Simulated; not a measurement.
# TiO2 (Baddeleyite): field gradients as cell or settings change, part 3 of 4

Aim: follow the field gradients at the nuclei of TiO2 (Baddeleyite) through further changes. The cell is a structure deposited in the COD. Its positions were relaxed in an earlier run. Planned: z stretched by +2 %, ions relaxed; z stretched by +3 %, ions relaxed; functional LDA at the relaxed positions; functional PBEsol at the relaxed positions.

DFT, PBE, plane-wave PAW, default files, scalar-relativistic, frozen cores, as far as a step names no other. Earlier steps stand in the parts before.

## 4. Functional LDA at the relaxed positions

File input.yaml:

```yaml
crystal:
  lattice:
    - [4.589, 0.0, 0.0]
    - [0.0, 4.849, 0.0]
    - [-0.7081993865, 0.0, 4.6827502206]
  atoms:
    - { symbol: Ti, position: [0.2789943995, 0.0465515612, 0.211222956] }
    - { symbol: Ti, position: [0.7210056005, 0.5465515612, 0.288777044] }
    - { symbol: Ti, position: [0.7210056005, 0.9534484388, 0.788777044] }
    - { symbol: Ti, position: [0.2789943995, 0.4534484388, 0.711222956] }
    - { symbol: O, position: [0.0855917885, 0.3732413161, 0.3028118077] }
    - { symbol: O, position: [0.9144082115, 0.8732413161, 0.1971881923] }
    - { symbol: O, position: [0.9144082115, 0.6267586839, 0.6971881923] }
    - { symbol: O, position: [0.0855917885, 0.1267586839, 0.8028118077] }
    - { symbol: O, position: [0.4338385078, 0.7639177051, 0.4895583137] }
    - { symbol: O, position: [0.5661614922, 0.2639177051, 0.0104416863] }
    - { symbol: O, position: [0.5661614922, 0.2360822949, 0.5104416863] }
    - { symbol: O, position: [0.4338385078, 0.7360822949, 0.9895583137] }
kpoints:
  mp_grid: { grid: [7, 6, 7] }
scf:
  occupations: { method: fermi_dirac, width: 0.02 }
hamiltonian:
  xc: lda
  pseudopotentials: { kind: paw, frozen_core: stored }
output:
  forces: true
  stress: true
  populations: true
  efg: { quadrupole_moments_barn: { Ti: 0.247, O: -0.02558 } }
```

Run with:

```
> dft run input.yaml --threads 4 --pin off --max-ram 8192MiB --backend cpu --events-out ev --progress --plain --runs-dir out
```

The log of the run:

```text
Warning: <dir> the record states the generating functional pbe (its physics header spells it `PBE`), which answers neither for hamiltonian.xc's functional nor for the lda family's, and the run keeps its frozen core as the file was made (hamiltonian.pseudopotentials.frozen_core says where one is remade) — results may be inconsistent (PPs are generated against a specific XC)
Warning: <dir> the record states the generating functional pbe (its physics header spells it `PBE`), which answers neither for hamiltonian.xc's functional nor for the lda family's, and the run keeps its frozen core as the file was made (hamiltonian.pseudopotentials.frozen_core says where one is remade) — results may be inconsistent (PPs are generated against a specific XC)
Warning: RAYON_NUM_THREADS=4 ignored (pool sized by the plan → 4); use --threads N
Engine: dft, x86_64-unknown-linux-gnu
Pseudopotentials: kind: paw
Pseudopotential: Ti, paw, valence charge 12, recommended cutoff 420 eV (normal), Ti.paw
Pseudopotential: O, paw, valence charge 6, recommended cutoff 420 eV (normal), O.paw
Functional definition: SPW92
  exchange = slater_x
  correlation = pw_c
Crystal: 12 atoms, lattice volume = 104.201 Å³
Basis set: ecut = 420 eV, 2023 PW (Γ)
Bands: 60, of which v1, the nominal top of the filled ones, is band 48 counted from 1 (47 counted from 0)
Symmetry: 4 space group operations
Space group: P21/c (ITA 14), of the structure as read, at distance tolerance 4.7e-5 Å
k-points: 100 of 294
Non-local potential: Ti, projectors of the file, l = 0: 3, l = 1: 2, l = 2: 3, l = 3: 1
Non-local potential: O, projectors of the file, l = 0: 2, l = 1: 2, l = 2: 1
PAW form: soft (Blöchl's): semilocal exchange-correlation on the pseudo side does not see the compensation charge
PAW frozen core: Ti, as the file was generated: the input asks for it (`frozen_core: stored`)
PAW frozen core: O, as the file was generated: the input asks for it (`frozen_core: stored`)
PAW one-centre angular grid: Ti, 590 points (default); XC on 64 Gauss nodes
PAW one-centre angular grid: O, 110 points (default); XC on 64 Gauss nodes
Initial density: superposition of atomic densities (neutral atoms: chi_scale 0, normalization atom), corrected by the library's trained network
Initial wavefunctions: pseudopotential atomic-orbital guess
Functional: x = slater, c = lda
SCF iter   1: F=—  HF=-14260.666013 eV  |F-HF|=—  |Δ(HF+E_count)|=         —  Δρ=2.83e-2  dr2=7.30e-1  ethr=1.77e-3  ⟨swp⟩=5.7  Hψ=22666  notcnv=0  defer=2
preconditioner: auto → Resta (q_TF=auto, 2.691 Å⁻¹)  ε∞=4.9  [insulator: Δε(μ)=2.064 eV  Ē_g=17.220 eV  σ=0.020 eV  W_gap=1.00  n_scr=30 (ndim 8)  ℏωp=34.1 eV  f_vac=0.000  D(μ)=0.00/eV (n_scr^D=0)  ε∞_Penn≈4.9]
SCF iter   2: F=—  HF=-14260.527219 eV  |F-HF|=—  |Δ(HF+E_count)|=   1.39e-1  Δρ=7.95e-3  dr2=6.12e-2  ethr=7.60e-4  ⟨swp⟩=3.0  Hψ=10628  notcnv=0  defer=608
SCF iter   3: F=—  HF=-14260.515809 eV  |F-HF|=—  |Δ(HF+E_count)|=   1.14e-2  Δρ=2.03e-3  dr2=2.33e-3  ethr=6.37e-5  ⟨swp⟩=2.0  Hψ=8378  notcnv=0  defer=608
SCF iter   4: F=—  HF=-14260.515382 eV  |F-HF|=—  |Δ(HF+E_count)|=   4.27e-4  Δρ=2.41e-4  dr2=4.24e-5  ethr=2.43e-6  ⟨swp⟩=2.1  Hψ=7682  notcnv=0  defer=608
SCF iter   5: F=—  HF=-14260.515375 eV  |F-HF|=—  |Δ(HF+E_count)|=   6.69e-6  Δρ=7.44e-5  dr2=6.65e-6  ethr=4.41e-8  ⟨swp⟩=2.0  Hψ=8525  notcnv=0  defer=608
SCF iter   6: F=—  HF=-14260.515375 eV  |F-HF|=—  |Δ(HF+E_count)|=   5.22e-7  Δρ=1.67e-5  dr2=2.28e-7  ethr=6.93e-9  ⟨swp⟩=2.0  Hψ=7605  notcnv=0  defer=608
SCF iter   7: F=-14260.515375 eV  HF=-14260.515375 eV  |F-HF|=1.57e-8  |Δ(HF+E_count)|=   2.75e-8  Δρ=4.35e-6  dr2=2.12e-8  ethr=1.04e-10  ⟨swp⟩=9.0  Hψ=24751  notcnv=0
SCF 1 converged in 7 iterations: F = -14260.515375 eV  dr2 = 2.12e-8
SCF converged after 7 iterations
Free energy (F): -14260.515375 eV
Harris-Foulkes:  -14260.515375 eV  (|F-HF|=1.57e-8)
Internal energy: -14260.515375 eV  (E = F + TS)
E sigma→0 (E₀):  -14260.515375 eV
Fermi energy:    12.857012 eV
--- Per-component energies (eV) ---
  E_band       = -511.712468
  E_kinetic    = 2510.483813
  E_local      = -5121.017394  (includes V_loc(G=0)·N_el)
  E_nonlocal   = 397.813045
  E_hartree    = 1959.342504
  E_xc         = -979.428253
  E_vxc        = -1249.216667  (∫ρ·V_xc dr)
  E_paw        = -5165.259742  (= ΣΔE_a)
  E_vpaw       = -968.488073  (= ΣTr[D̂ρ^β])
  E_aug_tail   = 0.020691  (compensation charges beyond the density's cutoff)
  E_ewald      = -7862.470039
  E_smearing   = -0.000000  (= −TS)
  E_closure    = -0.000000  (closes the sum)
  Σ components = -14260.515375   (vs F -14260.515375, Δ=0.00e0)
--- Forces (eV/Å), atoms counted from 1 ---
  atom   1  Ti    -0.00379957     0.03385410    -0.04711191
  atom   2  Ti     0.00379957     0.03385410     0.04711191
  atom   3  Ti     0.00379957    -0.03385410     0.04711191
  atom   4  Ti    -0.00379957    -0.03385410    -0.04711191
  atom   5  O     -0.07421128    -0.06661154     0.18018960
  atom   6  O      0.07421128    -0.06661154    -0.18018960
  atom   7  O      0.07421128     0.06661154    -0.18018960
  atom   8  O     -0.07421128     0.06661154     0.18018960
  atom   9  O      0.12275646     0.00332784     0.00225181
  atom  10  O     -0.12275646     0.00332784    -0.00225181
  atom  11  O     -0.12275646    -0.00332784    -0.00225181
  atom  12  O      0.12275646    -0.00332784     0.00225181
  max |Σ_I F_I| component: 1.39e-17 eV/Å
--- Stress (GPa, compression-positive) ---
       10.999325      -0.000000      -0.098749
       -0.000000      10.566913      -0.000000
       -0.098749      -0.000000      10.923171
  P = ⅓ Tr σ = 10.8298 GPa (108.298 kbar)
--- PAW observables at the nuclei: V_zz in 10²¹ V/m², potentials from the cell's mean, atoms counted from 1 ---
  atom   1  Ti V_zz =    +4.384815   η = 0.8112   by run symmetry: allowed   C_q = +26.1880 MHz
            electrostatic potential = -2530.250919 V   contact ρ = none
  atom   2  Ti V_zz =    +4.384815   η = 0.8112   by run symmetry: allowed   C_q = +26.1880 MHz
            electrostatic potential = -2530.250919 V   contact ρ = none
  atom   3  Ti V_zz =    +4.384815   η = 0.8112   by run symmetry: allowed   C_q = +26.1880 MHz
            electrostatic potential = -2530.250919 V   contact ρ = none
  atom   4  Ti V_zz =    +4.384815   η = 0.8112   by run symmetry: allowed   C_q = +26.1880 MHz
            electrostatic potential = -2530.250919 V   contact ρ = none
  atom   5  O  V_zz =    -2.623250   η = 0.8414   by run symmetry: allowed   C_q = +1.6225 MHz
            electrostatic potential = -627.512131 V   contact ρ = none
  atom   6  O  V_zz =    -2.623250   η = 0.8414   by run symmetry: allowed   C_q = +1.6225 MHz
            electrostatic potential = -627.512131 V   contact ρ = none
  atom   7  O  V_zz =    -2.623250   η = 0.8414   by run symmetry: allowed   C_q = +1.6225 MHz
            electrostatic potential = -627.512131 V   contact ρ = none
  atom   8  O  V_zz =    -2.623250   η = 0.8414   by run symmetry: allowed   C_q = +1.6225 MHz
            electrostatic potential = -627.512131 V   contact ρ = none
  atom   9  O  V_zz =    -1.694364   η = 0.5432   by run symmetry: allowed   C_q = +1.0480 MHz
            electrostatic potential = -627.174599 V   contact ρ = none
  atom  10  O  V_zz =    -1.694364   η = 0.5432   by run symmetry: allowed   C_q = +1.0480 MHz
            electrostatic potential = -627.174599 V   contact ρ = none
  atom  11  O  V_zz =    -1.694364   η = 0.5432   by run symmetry: allowed   C_q = +1.0480 MHz
            electrostatic potential = -627.174599 V   contact ρ = none
  atom  12  O  V_zz =    -1.694364   η = 0.5432   by run symmetry: allowed   C_q = +1.0480 MHz
            electrostatic potential = -627.174599 V   contact ρ = none
--- Band table (eV; the first three rows and the last of 100) ---
  k-point 0: bands = ["-44.0486", "-43.9906", "-43.9809", "-43.9775", "-20.9477", "-20.8954", "-20.8772", "-20.6897", "-20.6867", "-20.6280", "-20.5918", "-20.5535", "-20.5364", "-20.5329", "-20.4805", "-20.4171", "-7.1579", "-5.3014", "-4.9596", "-4.7379", "-4.4984", "-4.4690", "-4.4446", "-4.3758", "5.3638", "5.6149", "6.1571", "6.2827", "6.4850", "6.6077", "7.4633", "7.7571", "7.8983", "8.1656", "8.1771", "8.8376", "9.0288", "9.4462", "9.5448", "9.6205", "9.6964", "10.1902", "10.5841", "10.6522", "10.8464", "11.4282", "11.5480", "11.7116", "14.1808", "14.4622", "14.7147", "14.9026", "15.0932", "15.7664", "15.8579", "15.8779", "15.9043", "16.6499", "16.7565", "16.8561"]
  k-point 1: bands = ["-44.0453", "-43.9917", "-43.9811", "-43.9794", "-20.9360", "-20.8873", "-20.8588", "-20.7231", "-20.6552", "-20.6529", "-20.5877", "-20.5658", "-20.5266", "-20.5264", "-20.4833", "-20.4389", "-7.0643", "-5.2702", "-5.1091", "-4.7454", "-4.4922", "-4.4700", "-4.4655", "-4.3578", "5.4614", "5.6040", "6.3504", "6.4230", "6.4748", "6.6705", "7.4067", "7.7691", "7.8484", "7.9448", "8.4448", "8.7048", "9.0671", "9.2482", "9.5599", "9.6558", "9.8725", "10.2541", "10.3831", "10.4531", "10.6320", "11.4385", "11.5156", "11.6521", "14.2910", "14.4512", "14.6988", "14.8810", "15.1519", "15.7543", "15.8543", "15.8619", "15.9914", "16.4870", "16.7297", "16.8324"]
  k-point 2: bands = ["-44.0363", "-43.9975", "-43.9822", "-43.9816", "-20.9020", "-20.8658", "-20.8136", "-20.7491", "-20.7125", "-20.6234", "-20.5906", "-20.5709", "-20.5226", "-20.5203", "-20.4919", "-20.4906", "-6.7975", "-5.4683", "-5.1818", "-4.7988", "-4.5127", "-4.5070", "-4.4313", "-4.3428", "5.6167", "5.7044", "6.4359", "6.6290", "6.8676", "7.0207", "7.2353", "7.6674", "7.7469", "7.9977", "8.6135", "8.6167", "8.6781", "9.3210", "9.4887", "9.5035", "9.9233", "10.0158", "10.2018", "10.2277", "10.3535", "11.4121", "11.4614", "11.5519", "14.3880", "14.5581", "14.6535", "14.7538", "15.3503", "15.6961", "15.8550", "15.8683", "16.1060", "16.2917", "16.7673", "16.8255"]
  k-point 99: bands = ["-44.0131", "-44.0131", "-43.9855", "-43.9855", "-20.8900", "-20.8900", "-20.8149", "-20.8149", "-20.6628", "-20.6628", "-20.5805", "-20.5805", "-20.5155", "-20.5155", "-20.4746", "-20.4746", "-5.9052", "-5.9052", "-4.9765", "-4.9765", "-4.7981", "-4.7981", "-4.3680", "-4.3680", "6.0628", "6.0628", "6.4237", "6.4237", "6.9898", "6.9898", "7.2482", "7.2482", "8.1614", "8.1614", "8.4071", "8.4071", "8.9909", "8.9909", "9.5684", "9.5684", "10.1060", "10.1060", "10.2988", "10.2988", "10.5978", "10.5978", "10.9096", "10.9096", "14.6872", "14.6872", "14.8931", "14.8931", "15.4190", "15.4190", "15.6519", "15.6519", "15.9061", "15.9061", "16.7966", "16.7966"]
--- Löwdin populations: 12 sites ---
  site symbol       q [e]
     0     Ti     10.7602
     1     Ti     10.7602
     2     Ti     10.7602
     3     Ti     10.7602
     4      O      6.5621
     5      O      6.5621
     6      O      6.5621
     7      O      6.5621
     8      O      6.5957
     9      O      6.5957
    10      O      6.5957
    11      O      6.5957
  spilling = 0.003415 (of n_electrons = 96.000000)
```

Wall time 6 s (4 threads of Intel Xeon 6975P-C (Granite Rapids), shared host); peak memory 0.83 GiB.

The run ends with gap on the mesh 2.31 eV, largest force 0.206 eV/Å, pressure 10.8 GPa.

Against step 2 (V_zz in 10²¹ V/m²):

| site | atoms | V_zz, changed cell | V_zz, LDA, rigid cores | η, changed cell | η, LDA, rigid cores |
| --- | --- | --- | --- | --- | --- |
| Ti | 1, 2, 3, … | 3.90 | 4.38 | 0.91 | 0.81 |
| O5 | 5, 6, 7, … | -2.76 | -2.62 | 0.79 | 0.84 |
| O9 | 9, 10, 11, … | -1.49 | -1.69 | 0.74 | 0.54 |

The sizes of the gradients above 0.15 moved by 12 % in the median, 13 % at the site that moves most (small gradients counted from 0.15; O9, -1.49 to -1.69). The two runs have different cells, so this isn't the effect of the setting alone. With rigid cores the core electrons don't respond to the crystal's field.

(Continued in part 4 of 4.)
